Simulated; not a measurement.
# C₂H₆ClFHfIN: a spread of methods and bases

Aim: run C₂H₆ClFHfIN under a spread of inputs, and see what each costs and gives.

The runs use an electronic-structure code, Gaussian basis; the settings change from run to run.

## Step 1: The geometry

An earlier PBE0-D4 in a triple-zeta def2 set relaxation fixed the geometry. Hf, I take a core potential in def2 sets; no spin-orbit term is included.

SMILES `C[N](C)[Hf]([F])([Cl])[I]`, 13 atoms, charge 0, spin multiplicity 1.

Atoms are counted from 1 here; the program's logs count them from 0.

Bond lengths: C1–N2 1.448 Å, C1–H8 1.097 Å, C1–H9 1.097 Å, C1–H10 1.097 Å, N2–C3 1.443 Å, N2–Hf4 1.985 Å, C3–H11 1.097 Å, C3–H12 1.097 Å, C3–H13 1.092 Å, Hf4–F5 1.894 Å, Hf4–Cl6 2.354 Å, Hf4–I7 2.731 Å. Angles: N2–C1–H8 111.3°, N2–C1–H9 111.2°, N2–C1–H10 111.2°, H8–C1–H9 108.7°, H8–C1–H10 107.2°, H9–C1–H10 107.1°, C1–N2–C3 113.7°, C1–N2–Hf4 116.2°, C3–N2–Hf4 130.1°, N2–C3–H11 111.0°, N2–C3–H12 111.1°, N2–C3–H13 110.7°, H11–C3–H12 107.8°, H11–C3–H13 108.1°, H12–C3–H13 108.1°, N2–Hf4–F5 105.9°, N2–Hf4–Cl6 107.7°, N2–Hf4–I7 106.7° and more.

## Step 2: B3LYP/def2-mTZVP

This run has charge +1, multiplicity 2, restricted open-shell orbitals, D4 dispersion, high accuracy.

File in.yaml:

```yaml
crystal:
  periodic: [false, false, false]
  atoms:
    - {symbol: C, position_ang: [-0.076211, -0.043698, 1.437820]}
    - {symbol: N, position_ang: [0.041272, -0.220494, 0.005002]}
    - {symbol: C, position_ang: [0.549153, -1.515219, -0.381201]}
    - {symbol: Hf, position_ang: [-0.487471, 1.330128, -1.115376]}
    - {symbol: F, position_ang: [-0.355325, 0.741806, -2.910433]}
    - {symbol: Cl, position_ang: [-2.680893, 1.935024, -0.512555]}
    - {symbol: I, position_ang: [1.278736, 3.337659, -0.557371]}
    - {symbol: H, position_ang: [-0.766178, -0.776532, 1.873937]}
    - {symbol: H, position_ang: [0.899096, -0.142059, 1.930122]}
    - {symbol: H, position_ang: [-0.463280, 0.952865, 1.683375]}
    - {symbol: H, position_ang: [1.552157, -1.683158, 0.031235]}
    - {symbol: H, position_ang: [-0.102672, -2.319229, -0.016430]}
    - {symbol: H, position_ang: [0.611627, -1.597083, -1.468114]}
basis:
  gaussian: {orbitals: def2-mTZVP}
total_charge: 1
magnetization: {spin_polarized: false, initial_magnetization: 1}
hamiltonian: {xc: {name: B3LYP}, dispersion: d4}
accuracy: high
output: {forces: true}
```

On the command line:

```console
$ dft run in.yaml --threads 2 --pin off --events-out ev --progress --plain --max-ram 22528MiB --backend cpu
```

What it wrote, cut to the lines that bear on the results:

```text
Functional definition: B3LYP
  name "B3LYP"
  cite "Stephens, Devlin, Chabalowski & Frisch, J. Phys. Chem. 98, 11623 (1994) doi:10.1021/j100096a001"
  cite "Becke, Phys. Rev. A 38, 3098 (1988) doi:10.1103/PhysRevA.38.3098"
  cite "Lee, Yang & Parr, Phys. Rev. B 37, 785 (1988) doi:10.1103/PhysRevB.37.785"
  cite "Vosko, Wilk & Nusair, Can. J. Phys. 58, 1200 (1980) doi:10.1139/p80-159"
[...]
3805 factors; integrals over basis functions are off by at most 8.5e-8 eV
[...]
mean field -28310.98396715 eV, -1040.4094709187 hartree, gradient 1.4e-8 eV, S^2 0.750000; 6 other end points of the search recorded, 0 dependent functions left out
[...]
reference -28310.98401838 eV, -1040.4094728012 hartree; 44, 43 occupied and 144, 145 virtual orbitals, 3805 factors
Total energy: -28311.54009553 eV, -1040.4299082597 hartree
Atom 0 at    -0.076211    -0.043698     1.437820 Å, force    -0.324437     0.491719     0.538937 eV/Å
Atom 1 at     0.041272    -0.220494     0.005002 Å, force     1.095822    -2.159458     1.883488 eV/Å
Atom 2 at     0.549153    -1.515219    -0.381201 Å, force     0.078694    -0.269708    -0.764444 eV/Å
Atom 3 at    -0.487471     1.330128    -1.115376 Å, force    -1.314496     2.352331    -2.133469 eV/Å
Atom 4 at    -0.355325     0.741806    -2.910433 Å, force     0.012246     0.031261     0.334813 eV/Å
Atom 5 at    -2.680893     1.935024    -0.512555 Å, force     0.361785    -0.164980    -0.033748 eV/Å
Atom 6 at     1.278736     3.337659    -0.557371 Å, force     0.062215    -0.151228     0.056383 eV/Å
Atom 7 at    -0.766178    -0.776532     1.873937 Å, force     0.110808    -0.062812    -0.097627 eV/Å
Atom 8 at     0.899096    -0.142059     1.930122 Å, force    -0.044262    -0.126342    -0.120663 eV/Å
Atom 9 at    -0.463280     0.952865     1.683375 Å, force     0.040033    -0.117240    -0.009803 eV/Å
Atom 10 at     1.552157    -1.683158     0.031235 Å, force    -0.094092     0.064416     0.124661 eV/Å
Atom 11 at    -0.102672    -2.319229    -0.016430 Å, force     0.018545     0.103282     0.126433 eV/Å
Atom 12 at     0.611627    -1.597083    -1.468114 Å, force    -0.002861     0.008757     0.095038 eV/Å
Dipole moment:     0.411515    -1.215582     0.902377 e Å
```

Wall time 74 s (2 threads of AMD EPYC 7R13, shared host); peak memory 1.6 GiB.

Largest force 3.437 eV/Å.

## Step 3: wB97M-V/def2-SVP

This run has charge -1, multiplicity 2.

Edit in.yaml of step 2 so:

```diff
@@ -17,7 +17,6 @@
 basis:
-  gaussian: {orbitals: def2-mTZVP}
-total_charge: 1
-magnetization: {spin_polarized: false, initial_magnetization: 1}
-hamiltonian: {xc: {name: B3LYP}, dispersion: d4}
-accuracy: high
+  gaussian: {orbitals: def2-SVP}
+total_charge: -1
+magnetization: {spin_polarized: true, initial_magnetization: 1}
+hamiltonian: {xc: {name: wB97M-V}}
 output: {forces: true}
```

Launched as before.

What it wrote:

```text
Functional definition: wB97M-V
  name "wB97M-V"
  cite "Mardirossian & Head-Gordon, J. Chem. Phys. 144, 214110 (2016) doi:10.1063/1.4952647"
  cite "Becke, J. Chem. Phys. 107, 8554 (1997) doi:10.1063/1.475007"
  cite "Vydrov & Van Voorhis, J. Chem. Phys. 133, 244103 (2010) doi:10.1063/1.3521275"
  # Of w^i u^j: cxij and so on, Table III.
  parameter omega = 0.3/bohr
  parameter cx = 0.15
  parameter cx01 = 1.007
  parameter cx10 = 0.259
  parameter css00 = 0.443
  parameter css04 = -1.437
  parameter css10 = -4.535
  parameter css20 = -3.390
  parameter css43 = 4.278
  parameter cos00 = 1.000
  parameter cos10 = 1.358
  parameter cos20 = 2.924
  parameter cos21 = -8.812
  parameter cos60 = -1.390
  parameter cos61 = 9.142
  parameter b = 6.0
  parameter c = 0.01
  gx(w, u) = 1 - cx + cx01*u + cx10*w
  gss(w, u) = css00 + css04*u^4 + css10*w + css20*w^2 + css43*w^4*u^3
  gos(w, u) = cos00 + cos10*w + (cos20 + cos21*u)*w^2 + (cos60 + cos61*u)*w^6
  exchange = spin_sum(e_x_unif_sr(omega)*gx(b97_w, b97_u_x)) + cx*exact_x_sr(omega) + exact_x_lr(omega)
  correlation = spin_sum(e_c_pw_mod_same_spin*gss(b97_w, b97_u_same))
      + integral(e_c_pw_mod_opposite_spin*gos(b97_w_opposite, b97_u_opposite)) + vv10(b, c)
1687 factors; integrals over basis functions are off by at most 1.5e-3 eV
411 factors; integrals over basis functions are off by at most 7.8e-6 eV
mean field evaluation 1: about -28296.3819 eV, gradient 2.7e1 eV
mean field evaluation 2: about -28294.7707 eV, gradient 3.8e1 eV
mean field evaluation 4: about -28300.3750 eV, gradient 1.5e0 eV
mean field evaluation 8: about -28300.6282 eV, gradient 6.3e-1 eV
mean field evaluation 16: about -28301.4258 eV, gradient 2.4e-1 eV
mean field evaluation 32: about -28301.0092 eV, gradient 3.5e0 eV
mean field -28301.43687205 eV, -1040.0586216449 hartree, gradient 1.1e-5 eV, S^2 0.752166; 6 other end points of the search recorded, 0 dependent functions left out
the calculation of the forces begins
reference -28301.43695300 eV, -1040.0586246198 hartree; 45, 44 occupied and 117, 118 virtual orbitals, 1687 factors
Total energy: -28301.43695300 eV, -1040.0586246198 hartree
Atom 0 at    -0.076211    -0.043698     1.437820 Å, force     0.196403    -0.288649    -0.565676 eV/Å
Atom 1 at     0.041272    -0.220494     0.005002 Å, force     0.215235    -1.033195     1.126221 eV/Å
Atom 2 at     0.549153    -1.515219    -0.381201 Å, force    -0.256920     0.629378     0.322253 eV/Å
Atom 3 at    -0.487471     1.330128    -1.115376 Å, force     0.726184     0.125164    -0.076301 eV/Å
Atom 4 at    -0.355325     0.741806    -2.910433 Å, force     0.000203    -0.456630    -2.312645 eV/Å
Atom 5 at    -2.680893     1.935024    -0.512555 Å, force    -1.985345     0.592009     0.533178 eV/Å
Atom 6 at     1.278736     3.337659    -0.557371 Å, force     0.855840     1.154278     0.332114 eV/Å
Atom 7 at    -0.766178    -0.776532     1.873937 Å, force    -0.243255    -0.269626     0.323304 eV/Å
Atom 8 at     0.899096    -0.142059     1.930122 Å, force     0.339830    -0.045508     0.371706 eV/Å
Atom 9 at    -0.463280     0.952865     1.683375 Å, force    -0.080009     0.228085     0.020215 eV/Å
Atom 10 at     1.552157    -1.683158     0.031235 Å, force     0.389550    -0.216513     0.120463 eV/Å
Atom 11 at    -0.102672    -2.319229    -0.016430 Å, force    -0.160466    -0.430758     0.109410 eV/Å
Atom 12 at     0.611627    -1.597083    -1.468114 Å, force     0.002750     0.011964    -0.304243 eV/Å
Dipole moment:     0.280721    -0.439752     0.197186 e Å
```

It took 84 s on 2 threads of AMD EPYC 7R13, shared host; peak memory 1.5 GiB.

Largest force 2.357 eV/Å, ⟨S²⟩ 0.752.

## Step 4: LC-wPBE/def2-TZVPD

Options: charge +1, multiplicity 2.

Edit in.yaml of step 3 so:

```diff
@@ -17,6 +17,6 @@
 basis:
-  gaussian: {orbitals: def2-SVP}
-total_charge: -1
+  gaussian: {orbitals: def2-TZVPD}
+total_charge: 1
 magnetization: {spin_polarized: true, initial_magnetization: 1}
-hamiltonian: {xc: {name: wB97M-V}}
+hamiltonian: {xc: {name: LC-wPBE}}
 output: {forces: true}
```

On the command line:

```console
$ dft run in.yaml --threads 2 --pin off --events-out ev --progress --plain --max-ram 22528MiB --backend cuda --devices 0, --max-vram 18GiB
```

What it wrote, cut to the lines that bear on the results:

```text
Functional definition: LC-wPBE
  name "LC-wPBE"
  cite "Vydrov & Scuseria, J. Chem. Phys. 125, 234109 (2006) doi:10.1063/1.2409292"
  cite "Heyd & Scuseria, J. Chem. Phys. 120, 7274 (2004) doi:10.1063/1.1668634"
  cite "Ernzerhof & Perdew, J. Chem. Phys. 109, 3313 (1998) doi:10.1063/1.476928"
  cite "Perdew, Burke & Ernzerhof, Phys. Rev. Lett. 77, 3865 (1996) doi:10.1103/PhysRevLett.77.3865"
  parent pbe
[...]
2091 factors; their error is unknown
869 factors; integrals over basis functions are off by at most 3.9e-5 eV
[...]
mean field -28305.06028731 eV, -1040.1917796997 hartree, gradient 2.1e-5 eV, S^2 0.758977; 2 other end points of the search recorded, 0 dependent functions left out
[...]
reference -28305.06028732 eV, -1040.1917797001 hartree; 44, 43 occupied and 309, 310 virtual orbitals, 2091 factors
Total energy: -28305.06028732 eV, -1040.1917797001 hartree
[...]
Atom 3 at    -0.487471     1.330128    -1.115376 Å, force    -1.490826     4.260479    -2.782363 eV/Å
Atom 4 at    -0.355325     0.741806    -2.910433 Å, force    -0.011553     0.065014     0.750089 eV/Å
Atom 5 at    -2.680893     1.935024    -0.512555 Å, force     0.938352    -0.420811    -0.175335 eV/Å
Atom 6 at     1.278736     3.337659    -0.557371 Å, force    -0.530785    -0.848805    -0.113240 eV/Å
Atom 7 at    -0.766178    -0.776532     1.873937 Å, force     0.116151    -0.117083    -0.184861 eV/Å
Atom 8 at     0.899096    -0.142059     1.930122 Å, force    -0.005913    -0.160572    -0.192929 eV/Å
Atom 9 at    -0.463280     0.952865     1.683375 Å, force     0.025269    -0.061020    -0.069055 eV/Å
Atom 10 at     1.552157    -1.683158     0.031235 Å, force    -0.119224     0.131967     0.170361 eV/Å
Atom 11 at    -0.102672    -2.319229    -0.016430 Å, force    -0.005240     0.172651     0.174568 eV/Å
Atom 12 at     0.611627    -1.597083    -1.468114 Å, force    -0.017930     0.048260     0.052841 eV/Å
Dipole moment:     0.263043    -1.738212     0.978035 e Å
```

It took 5.5 s on 1 × H100 (card shared with other runs) with 2 threads of AMD EPYC 7R13, shared host; peak host memory 1 GiB.

Largest force 5.302 eV/Å, ⟨S²⟩ 0.759.

## Step 5: wPBEh/ANO-RCC-VTZP

Edit in.yaml of step 4 so:

```diff
@@ -17,6 +17,3 @@
 basis:
-  gaussian: {orbitals: def2-TZVPD}
-total_charge: 1
-magnetization: {spin_polarized: true, initial_magnetization: 1}
-hamiltonian: {xc: {name: LC-wPBE}}
-output: {forces: true}
+  gaussian: {orbitals: ANO-RCC-VTZP}
+hamiltonian: {xc: {name: wPBEh}}
```

Launched as before.

What it wrote, cut to the lines that bear on the results:

```text
Functional definition: wPBEh
  name "wPBEh"
  cite "Heyd, Scuseria & Ernzerhof, J. Chem. Phys. 118, 8207 (2003) doi:10.1063/1.1564060"
  cite "Krukau, Vydrov, Izmaylov & Scuseria, J. Chem. Phys. 125, 224106 (2006) doi:10.1063/1.2404663"
  cite "Heyd & Scuseria, J. Chem. Phys. 120, 7274 (2004) doi:10.1063/1.1668634"
  cite "Ernzerhof & Perdew, J. Chem. Phys. 109, 3313 (1998) doi:10.1063/1.476928"
  cite "Perdew, Burke & Ernzerhof, Phys. Rev. Lett. 77, 3865 (1996) doi:10.1103/PhysRevLett.77.3865"
  parent pbe
[...]
3657 factors; their error is unknown
163 factors; integrals over basis functions are off by at most 1.5e-6 eV
[...]
mean field -622900.44337141 eV, -22891.1690768142 hartree, gradient 6.9e-5 eV, S^2 0.000000; 0 other end points of the search recorded, 0 dependent functions left out
reference -622900.44345081 eV, -22891.1690797321 hartree; 88, 88 occupied and 322, 322 virtual orbitals, 3657 factors
Total energy: -622900.44345081 eV, -22891.1690797321 hartree
Relativity: scalar
```

It took 12 s on 1 × H100 (card shared with other runs) with 2 threads of AMD EPYC 7R13, shared host; peak host memory 1.5 GiB.

(Part 1 of 2 ends here.)
